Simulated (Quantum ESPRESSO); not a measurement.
Sc2C:

```
CELL_PARAMETERS angstrom
3.33284 0.00000 0.00000
-1.66642 2.88632 0.00000
0.00000 0.00000 5.64987
ATOMIC_POSITIONS crystal
Sc 0.68840 0.35064 0.71632
Sc 0.35506 0.68398 0.28119
C 0.95654 0.96538 0.50249
```

The cell comes from a database or a generator and needn't be the stable form of this composition.

| Item | Value |
| --- | --- |
| Program | Quantum ESPRESSO 7.5 |
| Task | relaxation of cell and atoms |
| Functional | RPBE |
| Dispersion | D2 |
| Potentials or basis | GBRV 1.5 PBEsol |
| Cutoff | 544 eV |
| Density cutoff | 4408 eV |
| k mesh | 4 × 4 × 2 |
| Occupations | cold, width 0.2 eV |
| Spin | no spin polarisation |

At the start: pressure 0.3 GPa; volume 18.12 Å³/atom.

Where does the relaxation end?

Over 10 steps the energy falls by 47.5 meV/atom and the volume is 17.79 Å³/atom (-1.8 %); space group P-3m1 (No. 164, to 0.05 Å).

Step by step:
```csv
step,energy change (eV),largest force (eV/Å),pressure (GPa),volume (Å³)
1,0.0000,1.3544,0.33,54.35
2,-0.0422,1.1129,-0.50,54.38
3,-0.1238,0.3455,-2.00,54.20
4,-0.1350,0.2905,-1.65,53.95
5,-0.1401,0.1683,-0.85,53.65
6,-0.1417,0.0743,-0.30,53.50
7,-0.1422,0.0582,0.00,53.42
8,-0.1424,0.0513,0.01,53.41
9,-0.1425,0.0332,0.01,53.38
10,-0.1426,0.0167,-0.03,53.36
```

Final structure:
```
CELL_PARAMETERS angstrom
3.31587 -0.00097 0.00105
-1.65877 2.87257 0.00006
0.00170 0.00118 5.60338
ATOMIC_POSITIONS crystal
Sc 0.66630 0.33342 0.72091
Sc 0.33392 0.66676 0.27904
C 0.99978 0.99982 0.50005
```

Caveat: the k mesh is coarse (spacing up to 0.56 Å⁻¹), so the values aren't converged; D2 keeps the scale fitted for PBE; the potentials were made for another functional, which shifts forces and pressure; pairwise dispersion overbinds metals, which lowers pressure and volume.

Timing: the RPBE+D2 cell relaxation behind this (3 atoms in its input) took 1.9 min of wall time on one thread of Intel Xeon Gold 6455B (Sapphire Rapids). The host was shared, so the time is rough.
